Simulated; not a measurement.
# C3H10CuOP: one molecule under many settings

Aim: run C3H10CuOP under a spread of inputs, and see what each costs and gives.

Method: the settings change from run to run; program: unnamed code, Gaussian basis.

### Step 1. The molecule

The structure was relaxed beforehand with PBE0-D4 in a triple-zeta def2 set.

SMILES `C[P+](C)(C)[Cu-][OH]`, 16 atoms, charge 0, spin multiplicity 1.

Atoms are counted from 1 here; the program's logs count them from 0.

Bond lengths: C1–P2 1.821 Å, C1–H7 1.091 Å, C1–H8 1.093 Å, C1–H9 1.091 Å, P2–C3 1.821 Å, P2–C4 1.821 Å, P2–Cu5 2.148 Å, C3–H10 1.091 Å, C3–H11 1.093 Å, C3–H12 1.091 Å, C4–H13 1.091 Å, C4–H14 1.093 Å, C4–H15 1.091 Å, Cu5–O6 1.792 Å, O6–H16 0.958 Å. Angles: P2–C1–H7 109.4°, P2–C1–H8 111.3°, P2–C1–H9 109.5°, H7–C1–H8 109.3°, H7–C1–H9 108.1°, H8–C1–H9 109.3°, C1–P2–C3 102.9°, C1–P2–C4 102.8°, C1–P2–Cu5 115.4°, C3–P2–C4 102.8°, C3–P2–Cu5 115.4°, C4–P2–Cu5 115.8°, P2–C3–H10 109.4°, P2–C3–H11 111.4°, P2–C3–H12 109.4°, H10–C3–H11 109.3°, H10–C3–H12 108.0°, H11–C3–H12 109.3° and more.

### Step 2. CAM-B3LYP/STO-3G

in.yaml

```yaml
crystal:
  periodic: [false, false, false]
  atoms:
    - {symbol: C, position_ang: [-0.533993, -1.476862, 0.840429]}
    - {symbol: P, position_ang: [0.015884, 0.033249, -0.015970]}
    - {symbol: C, position_ang: [1.824210, -0.173167, -0.080153]}
    - {symbol: C, position_ang: [-0.486738, -0.273631, -1.739379]}
    - {symbol: Cu, position_ang: [-0.669417, 1.879958, 0.841953]}
    - {symbol: O, position_ang: [-1.149350, 3.483273, 1.481290]}
    - {symbol: H, position_ang: [-0.190620, -1.452553, 1.875714]}
    - {symbol: H, position_ang: [-0.145209, -2.373952, 0.352451]}
    - {symbol: H, position_ang: [-1.624368, -1.514627, 0.846640]}
    - {symbol: H, position_ang: [2.260874, 0.634780, -0.669204]}
    - {symbol: H, position_ang: [2.099882, -1.133033, -0.523779]}
    - {symbol: H, position_ang: [2.231864, -0.111875, 0.929981]}
    - {symbol: H, position_ang: [-0.114429, 0.531816, -2.374267]}
    - {symbol: H, position_ang: [-0.099810, -1.228613, -2.103315]}
    - {symbol: H, position_ang: [-1.575847, -0.277239, -1.804119]}
    - {symbol: H, position_ang: [-1.842914, 3.452467, 2.141729]}
basis:
  gaussian: {orbitals: STO-3G}
hamiltonian: {xc: {name: CAM-B3LYP}}
output: {forces: true}
```

Launch:

```sh
$ dft run in.yaml --threads 2 --pin off --events-out ev --progress --plain --max-ram 22528MiB --backend cpu
```

The program printed:

```text
Functional definition: CAM-B3LYP
  name "CAM-B3LYP"
  cite "Yanai, Tew & Handy, Chem. Phys. Lett. 393, 51 (2004) doi:10.1016/j.cplett.2004.06.011"
  cite "Iikura, Tsuneda, Yanai & Hirao, J. Chem. Phys. 115, 3540 (2001) doi:10.1063/1.1383587"
  cite "Becke, Phys. Rev. A 38, 3098 (1988) doi:10.1103/PhysRevA.38.3098"
  cite "Lee, Yang & Parr, Phys. Rev. B 37, 785 (1988) doi:10.1103/PhysRevB.37.785"
  cite "Vosko, Wilk & Nusair, Can. J. Phys. 58, 1200 (1980) doi:10.1139/p80-159"
  parameter alpha = 0.19
  parameter beta = 0.46
  parameter omega = 0.33/bohr
  parameter ac = 0.81
  # Exact exchange under (alpha + beta erf(omega r))/r, Becke's under what is left of 1/r.
  exchange = (1 - alpha - beta)*b88_x + beta*b88_x_sr(omega) + alpha*exact_x + beta*exact_x_lr(omega)
  correlation = (1 - ac)*vwn5_c + ac*lyp_c
677 factors; integrals over basis functions are off by at most 8.6e-4 eV
269 factors; integrals over basis functions are off by at most 9.1e-6 eV
mean field evaluation 1: about -57868.9103 eV, gradient 2.0e2 eV
mean field evaluation 2: about -58122.7737 eV, gradient 1.7e2 eV
mean field evaluation 4: about -58528.1213 eV, gradient 8.1e1 eV
mean field evaluation 8: about -58517.9479 eV, gradient 8.9e1 eV
mean field evaluation 16: about -58560.2741 eV, gradient 4.5e0 eV
mean field evaluation 32: about -58560.3604 eV, gradient 8.9e-1 eV
mean field evaluation 64: about -58560.3152 eV, gradient 1.9e0 eV
mean field evaluation 96: about -58560.3550 eV, gradient 5.2e-3 eV
mean field evaluation 128: about -58558.0093 eV, gradient 1.6e1 eV
a density is far from that of the atoms, so the factors are made again for it
714 factors; integrals over basis functions are off by at most 4.2e-5 eV
270 factors; integrals over basis functions are off by at most 2.6e-6 eV
mean field -58560.36228389 eV, -2152.0536202936 hartree, gradient 8.4e-6 eV, S^2 0.000000; 0 other end points of the search recorded, 0 dependent functions left out
the calculation of the forces begins
reference -58560.36240664 eV, -2152.0536248048 hartree; 40, 40 occupied and 17, 17 virtual orbitals, 714 factors
Total energy: -58560.36240664 eV, -2152.0536248048 hartree
Atom 0 at    -0.533993    -1.476862     0.840429 Å, force    -0.032678    -0.671106     0.144714 eV/Å
Atom 1 at     0.015884     0.033249    -0.015970 Å, force    -0.436854     1.217705     0.567695 eV/Å
Atom 2 at     1.824210    -0.173167    -0.080153 Å, force     0.532226    -0.155379     0.008559 eV/Å
Atom 3 at    -0.486738    -0.273631    -1.739379 Å, force    -0.230253     0.039906    -0.423316 eV/Å
Atom 4 at    -0.669417     1.879958     0.841953 Å, force    -1.721941     5.467567     2.030985 eV/Å
Atom 5 at    -1.149350     3.483273     1.481290 Å, force     4.136426    -5.244315    -4.490321 eV/Å
Atom 6 at    -0.190620    -1.452553     1.875714 Å, force     0.044358    -0.013280     0.112574 eV/Å
Atom 7 at    -0.145209    -2.373952     0.352451 Å, force     0.023386    -0.147751    -0.000236 eV/Å
Atom 8 at    -1.624368    -1.514627     0.846640 Å, force    -0.109654     0.004548    -0.012246 eV/Å
Atom 9 at     2.260874     0.634780    -0.669204 Å, force     0.037721     0.073500    -0.082797 eV/Å
Atom 10 at     2.099882    -1.133033    -0.523779 Å, force     0.054133    -0.095394    -0.015479 eV/Å
Atom 11 at     2.231864    -0.111875     0.929981 Å, force     0.083708    -0.032991     0.113212 eV/Å
Atom 12 at    -0.114429     0.531816    -2.374267 Å, force     0.068405     0.064692    -0.098479 eV/Å
Atom 13 at    -0.099810    -1.228613    -2.103315 Å, force     0.030727    -0.083234     0.002581 eV/Å
Atom 14 at    -1.575847    -0.277239    -1.804119 Å, force    -0.136152    -0.052064    -0.043790 eV/Å
Atom 15 at    -1.842914     3.452467     2.141729 Å, force    -2.343559    -0.372405     2.186344 eV/Å
Dipole moment:     0.214893    -0.979776    -0.310490 e Å
```

Wall time 78 s (2 threads of AMD EPYC 7R13, shared host).

Largest force 8.048 eV/Å, dipole 5.04 D.

### Step 3. r2SCAN/def2-mTZVP

This run has atoms shaken by 0.15 Å, rVV10 dispersion, high accuracy.

in.yaml

```yaml
crystal:
  periodic: [false, false, false]
  atoms:
    - {symbol: C, position_ang: [-0.337116, -1.318441, 0.830655]}
    - {symbol: P, position_ang: [0.012673, 0.162518, 0.103629]}
    - {symbol: C, position_ang: [2.158819, -0.242492, -0.051026]}
    - {symbol: C, position_ang: [-0.697834, -0.387422, -1.599598]}
    - {symbol: Cu, position_ang: [-0.892002, 1.663119, 0.722631]}
    - {symbol: O, position_ang: [-1.423080, 3.733580, 1.308436]}
    - {symbol: H, position_ang: [-0.162876, -1.299049, 2.091410]}
    - {symbol: H, position_ang: [-0.094854, -2.388964, 0.416461]}
    - {symbol: H, position_ang: [-1.856007, -1.187959, 0.946132]}
    - {symbol: H, position_ang: [2.153655, 0.915830, -0.718551]}
    - {symbol: H, position_ang: [2.283221, -1.128896, -0.685885]}
    - {symbol: H, position_ang: [2.321198, 0.006344, 0.963020]}
    - {symbol: H, position_ang: [-0.327902, 0.725732, -2.252755]}
    - {symbol: H, position_ang: [-0.190366, -1.315875, -2.114419]}
    - {symbol: H, position_ang: [-1.351228, -0.463637, -1.714874]}
    - {symbol: H, position_ang: [-1.919898, 3.420018, 2.213782]}
basis:
  gaussian: {orbitals: def2-mTZVP}
hamiltonian: {xc: {name: r2SCAN}, dispersion: rvv10}
accuracy: high
output: {forces: true}
```

Launched as before.

The program printed:

```text
Functional definition: r2SCAN+rVV10
  name "r2SCAN+rVV10"
  cite "Furness, Kaplan, Ning, Perdew & Sun, J. Phys. Chem. Lett. 11, 8208 (2020) doi:10.1021/acs.jpclett.0c02405"
  cite "Furness, Kaplan, Ning, Perdew & Sun, J. Phys. Chem. Lett. 11, 9248 (2020) doi:10.1021/acs.jpclett.0c03077"
  cite "Vydrov & Van Voorhis, J. Chem. Phys. 133, 244103 (2010) doi:10.1063/1.3521275"
  cite "Sabatini, Gorni & de Gironcoli, Phys. Rev. B 87, 041108(R) (2013) doi:10.1103/PhysRevB.87.041108"
  cite "Ning et al., Phys. Rev. B 106, 075422 (2022) doi:10.1103/PhysRevB.106.075422"
  parent "r2scan"
  parameter k0 = 0.174
  parameter k1 = 0.065
  parameter a1 = 4.9479
  exchange = r2scan_x(k0 = k0, k1 = k1, a1 = a1)
  correlation = r2scan_c + rvv10(11.95, 0.0093)
3541 factors; integrals over basis functions are off by at most 2.8e-8 eV
mean field evaluation 1: about -59203.8364 eV, gradient 1.1e2 eV
mean field evaluation 2: about -59040.1952 eV, gradient 2.2e2 eV
mean field evaluation 4: about -59228.9541 eV, gradient 3.5e1 eV
mean field evaluation 8: about -59231.6612 eV, gradient 3.2e0 eV
mean field evaluation 16: about -59231.6717 eV, gradient 2.0e-3 eV
mean field -59231.67173567 eV, -2176.7237876169 hartree, gradient 4.6e-8 eV, S^2 0.000000; 0 other end points of the search recorded, 0 dependent functions left out
the calculation of the forces begins
reference -59231.67173713 eV, -2176.7237876703 hartree; 40, 40 occupied and 126, 126 virtual orbitals, 3541 factors
Total energy: -59231.67173713 eV, -2176.7237876703 hartree
Atom 0 at    -0.337116    -1.318441     0.830655 Å, force    -4.850095    -4.102853     6.171876 eV/Å
Atom 1 at     0.012673     0.162518     0.103629 Å, force     4.143184    -5.360704    -5.075729 eV/Å
Atom 2 at     2.158819    -0.242492    -0.051026 Å, force    -4.216740     5.549332    -3.644628 eV/Å
Atom 3 at    -0.697834    -0.387422    -1.599598 Å, force    60.238183     9.110737     6.604306 eV/Å
Atom 4 at    -0.892002     1.663119     0.722631 Å, force    -2.762368     8.087030     2.745551 eV/Å
Atom 5 at    -1.423080     3.733580     1.308436 Å, force    -1.149617    -4.072224     2.288420 eV/Å
Atom 6 at    -0.162876    -1.299049     2.091410 Å, force    -0.158725    -0.306899    -3.459187 eV/Å
Atom 7 at    -0.094854    -2.388964     0.416461 Å, force    -0.425577     2.237837     0.586577 eV/Å
Atom 8 at    -1.856007    -1.187959     0.946132 Å, force     3.969668    -0.859682    -0.409140 eV/Å
Atom 9 at     2.153655     0.915830    -0.718551 Å, force     1.174394    -3.676641     1.725695 eV/Å
Atom 10 at     2.283221    -1.128896    -0.685885 Å, force     0.235927     0.329973     0.779059 eV/Å
Atom 11 at     2.321198     0.006344     0.963020 Å, force     1.067296    -0.573819     0.910659 eV/Å
Atom 12 at    -0.327902     0.725732    -2.252755 Å, force    -1.172716    -3.592249     1.217960 eV/Å
Atom 13 at    -0.190366    -1.315875    -2.114419 Å, force    -0.337308     1.894860     1.176430 eV/Å
Atom 14 at    -1.351228    -0.463637    -1.714874 Å, force   -57.361272    -5.907564    -8.662531 eV/Å
Atom 15 at    -1.919898     3.420018     2.213782 Å, force     1.605766     1.242864    -2.955317 eV/Å
Dipole moment:     0.411114    -1.519954    -0.250391 e Å
```

Run time: 66 s. Hardware: 2 threads of AMD EPYC 7R13, shared host.

Largest force 61.280 eV/Å, dipole 7.66 D.

### Step 4. RPBE/STO-3G

in.yaml

```yaml
crystal:
  periodic: [false, false, false]
  atoms:
    - {symbol: C, position_ang: [-0.533993, -1.476862, 0.840429]}
    - {symbol: P, position_ang: [0.015884, 0.033249, -0.015970]}
    - {symbol: C, position_ang: [1.824210, -0.173167, -0.080153]}
    - {symbol: C, position_ang: [-0.486738, -0.273631, -1.739379]}
    - {symbol: Cu, position_ang: [-0.669417, 1.879958, 0.841953]}
    - {symbol: O, position_ang: [-1.149350, 3.483273, 1.481290]}
    - {symbol: H, position_ang: [-0.190620, -1.452553, 1.875714]}
    - {symbol: H, position_ang: [-0.145209, -2.373952, 0.352451]}
    - {symbol: H, position_ang: [-1.624368, -1.514627, 0.846640]}
    - {symbol: H, position_ang: [2.260874, 0.634780, -0.669204]}
    - {symbol: H, position_ang: [2.099882, -1.133033, -0.523779]}
    - {symbol: H, position_ang: [2.231864, -0.111875, 0.929981]}
    - {symbol: H, position_ang: [-0.114429, 0.531816, -2.374267]}
    - {symbol: H, position_ang: [-0.099810, -1.228613, -2.103315]}
    - {symbol: H, position_ang: [-1.575847, -0.277239, -1.804119]}
    - {symbol: H, position_ang: [-1.842914, 3.452467, 2.141729]}
basis:
  gaussian: {orbitals: STO-3G}
hamiltonian: {xc: {name: RPBE}}
```

Same command.

The program printed:

```text
Functional definition: RPBE
  name "RPBE"
  cite "Hammer, Hansen & Nørskov, Phys. Rev. B 59, 7413 (1999) doi:10.1103/PhysRevB.59.7413"
  cite "Perdew, Burke & Ernzerhof, Phys. Rev. Lett. 77, 3865 (1996) doi:10.1103/PhysRevLett.77.3865"
  parameter kappa = 0.804
  parameter beta = 0.06672455060314922
  exchange = rpbe_x(kappa = kappa, mu = beta*pi^2/3)
  correlation = pbe_c(beta = beta)
677 factors; integrals over basis functions are off by at most 8.6e-4 eV
mean field evaluation 1: about -57863.7065 eV, gradient 1.8e2 eV
mean field evaluation 2: about -58094.1422 eV, gradient 1.8e2 eV
mean field evaluation 4: about -58504.4213 eV, gradient 8.2e1 eV
mean field evaluation 8: about -58504.4206 eV, gradient 8.2e1 eV
mean field evaluation 16: about -58562.2511 eV, gradient 4.7e0 eV
mean field evaluation 32: about -58562.6176 eV, gradient 9.6e-3 eV
mean field evaluation 64: about -58533.6783 eV, gradient 7.5e1 eV
mean field evaluation 96: about -58562.6184 eV, gradient 1.7e0 eV
mean field evaluation 128: about -58557.9037 eV, gradient 1.4e1 eV
mean field evaluation 160: about -58562.6680 eV, gradient 1.2e0 eV
mean field evaluation 192: about -58562.6525 eV, gradient 5.7e-1 eV
mean field evaluation 224: about -58562.6022 eV, gradient 2.8e0 eV
mean field evaluation 256: about -58561.2585 eV, gradient 4.7e0 eV
mean field evaluation 288: about -58562.6032 eV, gradient 1.6e0 eV
a density is far from that of the atoms, so the factors are made again for it
717 factors; integrals over basis functions are off by at most 4.2e-5 eV
mean field evaluation 320: about -58562.6173 eV, gradient 5.8e-4 eV
mean field -58562.61728523 eV, -2152.1364900645 hartree, gradient 2.7e-6 eV, S^2 0.000000; 0 other end points of the search recorded, 0 dependent functions left out
reference -58562.61731782 eV, -2152.1364912621 hartree; 40, 40 occupied and 17, 17 virtual orbitals, 717 factors
Total energy: -58562.61731782 eV, -2152.1364912621 hartree
```

It took 49 s on 2 threads of AMD EPYC 7R13, shared host.

### Step 5. wB97/def2-SVP

This run has charge +1, multiplicity 2, atoms shaken by 0.15 Å.

in.yaml

```yaml
crystal:
  periodic: [false, false, false]
  atoms:
    - {symbol: C, position_ang: [-0.472992, -1.370870, 1.020757]}
    - {symbol: P, position_ang: [-0.049307, -0.008421, 0.231680]}
    - {symbol: C, position_ang: [2.051968, -0.190724, 0.194602]}
    - {symbol: C, position_ang: [-0.658501, -0.314867, -1.470479]}
    - {symbol: Cu, position_ang: [-0.701853, 2.013729, 0.736332]}
    - {symbol: O, position_ang: [-1.128702, 3.511953, 1.327453]}
    - {symbol: H, position_ang: [-0.119640, -1.761117, 1.629114]}
    - {symbol: H, position_ang: [-0.027619, -2.405894, 0.328431]}
    - {symbol: H, position_ang: [-1.703898, -1.760895, 0.870530]}
    - {symbol: H, position_ang: [2.350642, 0.576016, -0.730509]}
    - {symbol: H, position_ang: [2.061326, -0.959394, -0.262073]}
    - {symbol: H, position_ang: [2.209167, -0.204344, 0.958025]}
    - {symbol: H, position_ang: [-0.231016, 0.363992, -2.485794]}
    - {symbol: H, position_ang: [0.009042, -1.359428, -2.246689]}
    - {symbol: H, position_ang: [-1.404124, -0.014474, -1.928536]}
    - {symbol: H, position_ang: [-2.001495, 3.580477, 2.155577]}
basis:
  gaussian: {orbitals: def2-SVP}
total_charge: 1
magnetization: {spin_polarized: true, initial_magnetization: 1}
hamiltonian: {xc: {name: wB97}}
output: {forces: true}
```

Same command.

The program printed:

```text
Functional definition: wB97
  name "wB97"
  cite "Chai & Head-Gordon, J. Chem. Phys. 128, 084106 (2008) doi:10.1063/1.2834918"
  cite "Becke, J. Chem. Phys. 107, 8554 (1997) doi:10.1063/1.475007"
  parameter omega = 0.4/bohr
  parameter cx1 = 1.13116
  parameter cx2 = -2.74915
  parameter cx3 = 12.0900
  parameter cx4 = -5.71642
  parameter css1 = -2.55352
  parameter css2 = 11.8926
  parameter css3 = -26.9452
  parameter css4 = 17.0927
  parameter cos1 = 3.99051
  parameter cos2 = -17.0066
  parameter cos3 = 1.07292
  parameter cos4 = 8.88211
  # The coefficients of nought are those of the uniform gas.
  exchange = spin_sum(e_x_unif_sr(omega)*poly(b97_u_x, 1, cx1, cx2, cx3, cx4)) + exact_x_lr(omega)
  correlation = spin_sum(e_c_pw_same_spin*poly(b97_u_same, 1, css1, css2, css3, css4))
      + integral(e_c_pw_opposite_spin*poly(b97_u_opposite, 1, cos1, cos2, cos3, cos4))
1788 factors; their error is unknown
517 factors; integrals over basis functions are off by at most 2.9e-5 eV
mean field evaluation 1: about -59193.1192 eV, gradient 7.5e1 eV
mean field evaluation 2: about -58424.1858 eV, gradient 4.0e2 eV
mean field evaluation 4: about -59212.7072 eV, gradient 4.3e1 eV
mean field evaluation 8: about -59218.4964 eV, gradient 7.0e-1 eV
mean field evaluation 16: about -59218.4901 eV, gradient 2.1e-1 eV
mean field evaluation 32: about -59218.4954 eV, gradient 8.0e-3 eV
mean field evaluation 64: about -59218.2823 eV, gradient 4.1e0 eV
mean field -59218.49539550 eV, -2176.2395660467 hartree, gradient 2.0e-6 eV, S^2 0.757589; 4 other end points of the search recorded, 0 dependent functions left out
the calculation of the forces begins
reference -59218.49537568 eV, -2176.2395653184 hartree; 40, 39 occupied and 115, 116 virtual orbitals, 1788 factors
Total energy: -59218.49537568 eV, -2176.2395653184 hartree
Atom 0 at    -0.472992    -1.370870     1.020757 Å, force   -14.811238     0.777388   -20.061020 eV/Å
Atom 1 at    -0.049307    -0.008421     0.231680 Å, force     4.245105     3.468302    -3.904807 eV/Å
Atom 2 at     2.051968    -0.190724     0.194602 Å, force   -10.471858    12.901517   -26.691721 eV/Å
Atom 3 at    -0.658501    -0.314867    -1.470479 Å, force    13.024072    -3.851215    -2.280905 eV/Å
Atom 4 at    -0.701853     2.013729     0.736332 Å, force     0.299048    -1.940810    -0.573724 eV/Å
Atom 5 at    -1.128702     3.511953     1.327453 Å, force    -4.707893     2.907110     4.847091 eV/Å
Atom 6 at    -0.119640    -1.761117     1.629114 Å, force    10.705323   -10.392879    20.888350 eV/Å
Atom 7 at    -0.027619    -2.405894     0.328431 Å, force    -1.243522     3.279322     0.967612 eV/Å
Atom 8 at    -1.703898    -1.760895     0.870530 Å, force     3.645808     1.691995     0.926652 eV/Å
Atom 9 at     2.350642     0.576016    -0.730509 Å, force    -0.176257    -1.362193     3.475510 eV/Å
Atom 10 at     2.061326    -0.959394    -0.262073 Å, force     0.578241   -11.678812    -5.998456 eV/Å
Atom 11 at     2.209167    -0.204344     0.958025 Å, force     7.244092     0.386546    29.002929 eV/Å
Atom 12 at    -0.231016     0.363992    -2.485794 Å, force     0.590237    -0.672836     3.391894 eV/Å
Atom 13 at     0.009042    -1.359428    -2.246689 Å, force    -2.720013     2.705014     3.179725 eV/Å
Atom 14 at    -1.404124    -0.014474    -1.928536 Å, force   -10.201072     1.980742    -3.353171 eV/Å
Atom 15 at    -2.001495     3.580477     2.155577 Å, force     3.999926    -0.199192    -3.815957 eV/Å
Dipole moment:    -0.228712    -0.226289     0.029192 e Å
```

It took 82 s on 2 threads of AMD EPYC 7R13, shared host; peak memory 0.99 GiB.

Largest force 31.441 eV/Å, ⟨S²⟩ 0.758.

[end of part 1 of 2]
